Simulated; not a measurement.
# C₆H₁₂O: single points with varied inputs, part 2 of 2

Gaussian basis; the settings change from run to run.

## Step 8: BCCD(T)/6-31G*

Set apart from the defaults: charge +1, multiplicity 2, density fitting with cc-pVTZ-jkfit, correlated electrons set to all.

File in.yaml:

```yaml
crystal:
  periodic: [false, false, false]
  atoms:
    - {symbol: C, position_ang: [-0.224219, -3.164369, -0.380537]}
    - {symbol: C, position_ang: [-1.347139, -2.488709, -0.151723]}
    - {symbol: O, position_ang: [-1.509462, -1.159987, -0.045781]}
    - {symbol: C, position_ang: [-0.349501, -0.362988, -0.185171]}
    - {symbol: C, position_ang: [-0.748592, 1.084120, -0.023121]}
    - {symbol: C, position_ang: [0.404900, 2.053149, -0.246338]}
    - {symbol: C, position_ang: [1.526060, 1.935568, 0.774869]}
    - {symbol: H, position_ang: [0.739962, -2.694216, -0.515495]}
    - {symbol: H, position_ang: [-0.270973, -4.242840, -0.436684]}
    - {symbol: H, position_ang: [-2.298748, -2.993939, -0.022353]}
    - {symbol: H, position_ang: [0.387656, -0.666206, 0.568094]}
    - {symbol: H, position_ang: [0.096027, -0.534498, -1.175032]}
    - {symbol: H, position_ang: [-1.552949, 1.296942, -0.733545]}
    - {symbol: H, position_ang: [-1.167971, 1.225964, 0.978738]}
    - {symbol: H, position_ang: [0.809362, 1.909888, -1.255193]}
    - {symbol: H, position_ang: [0.006662, 3.072015, -0.225156]}
    - {symbol: H, position_ang: [2.029805, 0.967513, 0.722545]}
    - {symbol: H, position_ang: [2.284865, 2.704879, 0.615687]}
    - {symbol: H, position_ang: [1.142655, 2.053115, 1.792597]}
basis:
  gaussian: {orbitals: "6-31G*", fitting: {mean_field: cc-pVTZ-jkfit}}
total_charge: 1
magnetization: {spin_polarized: true, initial_magnetization: 1}
hamiltonian: {xc: {name: HF}}
correlation: {method: bccd_t, electrons: all}
```

The run is started by

```sh
dft run in.yaml --threads 2 --pin off --events-out ev --progress --plain --max-ram 32768MiB --backend cuda --devices 0, --max-vram 18GiB
```

Log, shortened:

```text
Functional definition: HF
  name "HF"
  cite "Fock, Z. Phys. 61, 126 (1930) doi:10.1007/BF01340294"
  parent pbe
[...]
913 factors; integrals over basis functions are off by at most 1.4e-1 eV
[...]
mean field -8401.23826203 eV, -308.7398115660 hartree, gradient 1.7e-6 eV, S^2 0.794826; 2 other end points of the search recorded, 0 dependent functions left out
reference -8401.23826203 eV, -308.7398115660 hartree; 28, 27 occupied and 101, 102 virtual orbitals, 913 factors
second order -25.95721811 eV of doubles, -0.00000000 eV of singles
cycle   1  -27.03952254 eV  change    -1.1e0 eV  update   1.3e-1
[...]
cycle  13  -27.95722846 eV  change   -3.1e-6 eV  update   2.3e-5
perturbative correction -0.93052667 eV, -0.0341962246 hartree
Total energy: -8430.12601717 eV, -309.8014169864 hartree
```

It took 10 s on 1 × H100 (card shared with other runs) with 2 threads of AMD EPYC 7R13, shared host; peak host memory 0.84 GiB.

⟨S²⟩ 0.795.

## Step 9: B97M-V/x2c-TZVPPall

in.yaml, as its differences from that of step 8:

```diff
@@ -23,6 +23,3 @@
 basis:
-  gaussian: {orbitals: "6-31G*", fitting: {mean_field: cc-pVTZ-jkfit}}
-total_charge: 1
-magnetization: {spin_polarized: true, initial_magnetization: 1}
-hamiltonian: {xc: {name: HF}}
-correlation: {method: bccd_t, electrons: all}
+  gaussian: {orbitals: x2c-TZVPPall}
+hamiltonian: {xc: {name: B97M-V}}
```

The command is unchanged.

Log, shortened:

```text
Functional definition: B97M-V
  name "B97M-V"
  cite "Mardirossian & Head-Gordon, J. Chem. Phys. 142, 074111 (2015) doi:10.1063/1.4907719"
  cite "Becke, J. Chem. Phys. 107, 8554 (1997) doi:10.1063/1.475007"
  cite "Vydrov & Van Voorhis, J. Chem. Phys. 133, 244103 (2010) doi:10.1063/1.3521275"
  # Of w^i u^j: cxij and so on, Table III.
[...]
  gx(w, u) = cx00 + cx01*u + cx02*u^2 + (cx10 + cx11*u)*w
  gss(w, u) = css00 + css02*u^2 + css10*w + (css32*w^3 + css42*w^4)*u^2
  gos(w, u) = cos00 + cos01*u + cos03*u^3 + cos10*w + cos32*w^3*u^2
[...]
      + integral(e_c_pw_mod_opposite_spin*gos(b97_w_opposite, b97_u_opposite)) + vv10(b, c)
1939 factors; their error is unknown
[...]
mean field -8471.00301478 eV, -311.3036189412 hartree, gradient 3.9e-5 eV, S^2 0.000000; 0 other end points of the search recorded, 0 dependent functions left out
reference -8471.00309013 eV, -311.3036217103 hartree; 28, 28 occupied and 357, 357 virtual orbitals, 1939 factors
Total energy: -8471.00309013 eV, -311.3036217103 hartree
Relativity: scalar
```

Run time: 8 s. Hardware: 1 × H100 (card shared with other runs) with 2 threads of AMD EPYC 7R13, shared host; peak host memory 0.97 GiB.

## Step 10: B2PLYP/ANO-RCC-VTZP

Options: unrestricted orbitals, coordinates scaled by 1.05.

File in.yaml:

```yaml
crystal:
  periodic: [false, false, false]
  atoms:
    - {symbol: C, position_ang: [-0.235429, -3.322588, -0.399564]}
    - {symbol: C, position_ang: [-1.414496, -2.613145, -0.159309]}
    - {symbol: O, position_ang: [-1.584935, -1.217986, -0.048070]}
    - {symbol: C, position_ang: [-0.366976, -0.381138, -0.194430]}
    - {symbol: C, position_ang: [-0.786022, 1.138326, -0.024277]}
    - {symbol: C, position_ang: [0.425145, 2.155806, -0.258655]}
    - {symbol: C, position_ang: [1.602363, 2.032347, 0.813613]}
    - {symbol: H, position_ang: [0.776960, -2.828927, -0.541270]}
    - {symbol: H, position_ang: [-0.284521, -4.454982, -0.458518]}
    - {symbol: H, position_ang: [-2.413686, -3.143636, -0.023471]}
    - {symbol: H, position_ang: [0.407039, -0.699516, 0.596499]}
    - {symbol: H, position_ang: [0.100828, -0.561223, -1.233783]}
    - {symbol: H, position_ang: [-1.630596, 1.361789, -0.770222]}
    - {symbol: H, position_ang: [-1.226370, 1.287262, 1.027675]}
    - {symbol: H, position_ang: [0.849830, 2.005383, -1.317952]}
    - {symbol: H, position_ang: [0.006996, 3.225616, -0.236414]}
    - {symbol: H, position_ang: [2.131295, 1.015889, 0.758672]}
    - {symbol: H, position_ang: [2.399109, 2.840123, 0.646471]}
    - {symbol: H, position_ang: [1.199788, 2.155770, 1.882227]}
basis:
  gaussian: {orbitals: ANO-RCC-VTZP}
magnetization: {spin_polarized: true, initial_magnetization: 0}
hamiltonian: {xc: {name: B2PLYP}}
output: {forces: true}
```

Launched as before.

Log:

```text
Functional definition: B2PLYP
  name "B2PLYP"
  cite "Grimme, J. Chem. Phys. 124, 034108 (2006) doi:10.1063/1.2148954"
  cite "Becke, Phys. Rev. A 38, 3098 (1988) doi:10.1103/PhysRevA.38.3098"
  cite "Lee, Yang & Parr, Phys. Rev. B 37, 785 (1988) doi:10.1103/PhysRevB.37.785"
  parameter a = 0.53
  parameter c = 0.27
  exchange = (1 - a)*b88_x + a*exact_x
  correlation = (1 - c)*lyp_c + c*(mp2_os + mp2_ss)
2169 factors; integrals over basis functions are off by at most 1.0e-3 eV
mean field evaluation 1: about -8444.5388 eV, gradient 3.8e1 eV
mean field evaluation 2: about -8444.6500 eV, gradient 3.8e1 eV
mean field evaluation 4: about -8451.6695 eV, gradient 3.3e0 eV
mean field evaluation 8: about -8451.7205 eV, gradient 3.9e-1 eV
mean field evaluation 16: about -8451.7211 eV, gradient 1.3e-4 eV
mean field -8451.72105569 eV, -310.5950200142 hartree, gradient 3.9e-6 eV, S^2 0.000000; 2 other end points of the search recorded, 0 dependent functions left out
7 core orbitals not correlated: weight in the atoms' cores, before any rotation towards them, 1.000 or more for the frozen orbitals, at most 0.000 for the correlated occupied ones
reference -8451.72130764 eV, -310.5950292734 hartree; 21, 21 occupied and 350, 350 virtual orbitals, 2169 factors
second order -42.71308247 eV of doubles, -0.00000000 eV of singles
the calculation of the forces begins
Total energy: -8463.25383991 eV, -311.0188420172 hartree
Relativity: scalar
Atom 0 at    -0.235429    -3.322588    -0.399564 Å, force    -1.115035     0.720932     0.228527 eV/Å
Atom 1 at    -1.414496    -2.613145    -0.159309 Å, force     1.068249    -0.474526    -0.206569 eV/Å
Atom 2 at    -1.584935    -1.217986    -0.048070 Å, force     1.396072    -0.937004    -0.285680 eV/Å
Atom 3 at    -0.366976    -0.381138    -0.194430 Å, force     0.431216    -0.091463    -0.087522 eV/Å
Atom 4 at    -0.786022     1.138326    -0.024277 Å, force    -0.355246    -0.124727     0.112757 eV/Å
Atom 5 at     0.425145     2.155806    -0.258655 Å, force     0.038268     0.116491    -0.220133 eV/Å
Atom 6 at     1.602363     2.032347     0.813613 Å, force     0.116892    -0.041323     0.178006 eV/Å
Atom 7 at     0.776960    -2.828927    -0.541270 Å, force    -1.623780    -0.723036     0.231000 eV/Å
Atom 8 at    -0.284521    -4.454982    -0.458518 Å, force     0.004014     1.778866     0.105101 eV/Å
Atom 9 at    -2.413686    -3.143636    -0.023471 Å, force     1.581643     0.932448    -0.209579 eV/Å
Atom 10 at     0.407039    -0.699516     0.596499 Å, force    -1.232831     0.452300    -1.132016 eV/Å
Atom 11 at     0.100828    -0.561223    -1.233783 Å, force    -0.788207     0.242036     1.518806 eV/Å
Atom 12 at    -1.630596     1.361789    -0.770222 Å, force     1.284655    -0.330027     1.062327 eV/Å
Atom 13 at    -1.226370     1.287262     1.027675 Å, force     0.696526    -0.234531    -1.535587 eV/Å
Atom 14 at     0.849830     2.005383    -1.317952 Å, force    -0.603831     0.168107     1.572594 eV/Å
Atom 15 at     0.006996     3.225616    -0.236414 Å, force     0.584501    -1.596366     0.026443 eV/Å
Atom 16 at     2.131295     1.015889     0.758672 Å, force    -0.818914     1.481520     0.037499 eV/Å
Atom 17 at     2.399109     2.840123     0.646471 Å, force    -1.209459    -1.165279     0.196476 eV/Å
Atom 18 at     1.199788     2.155770     1.882227 Å, force     0.545268    -0.174417    -1.592450 eV/Å
Dipole moment:     0.196505     0.160586    -0.023116 e Å
```

Run time: 20 s. Hardware: 1 × H100 (card shared with other runs) with 2 threads of AMD EPYC 7R13, shared host; peak host memory 3.2 GiB.

Largest force 1.848 eV/Å, dipole 1.22 D, ⟨S²⟩ 0.000.

## Step 11: The runs in one table

```
                level  charge  multiplicity  geometry  functions  energy (eV)   time
   revPBE0/def2-mTZVP       0             1   relaxed        174    -8462.931  3.3 s
    BLYP/x2c-TZVPPall       0             1   relaxed        385    -8468.298  3.6 s
        B97M-V/STO-3G       0             1   relaxed         47    -8359.911  2.9 s
B2GP-PLYP/def2-mTZVPP       0             1   relaxed        198    -8456.029   23 s
    B3LYP5/def2-TZVPP       1             2   relaxed        385    -8457.266   11 s
      wB97M-V/cc-pVDZ       0             1    shaken        158    -8457.649   10 s
       BCCD(T)/6-31G*       1             2   relaxed        129    -8430.126   10 s
  B97M-V/x2c-TZVPPall       0             1   relaxed        385    -8471.003    8 s
  B2PLYP/ANO-RCC-VTZP       0             1    scaled        378    -8463.254   20 s
```

## Step 12: Results

The summary covers parts 1 to 2.

| quantity | value |
| --- | --- |
| runs | 9 |
| quickest | B97M-V/STO-3G, 2.9 s |
| slowest | B2GP-PLYP/def2-mTZVPP, 23 s |
| spread of total energies, same state and geometry | 111.1 eV |

What this shows: Run time spans a factor of 8, from B97M-V/STO-3G to B2GP-PLYP/def2-mTZVPP. The jobs differ in tasks and options as well as level. Total energies at one charge and spin differ by 111 eV between levels, so only differences within one level mean anything. At the PBE0-D4/def2-TZVP geometry and in the same state, runs without warnings or point charges leave forces up to 0.34 eV/Å (revPBE0/def2-mTZVP), against 1.8 eV/Å where the atoms were moved.
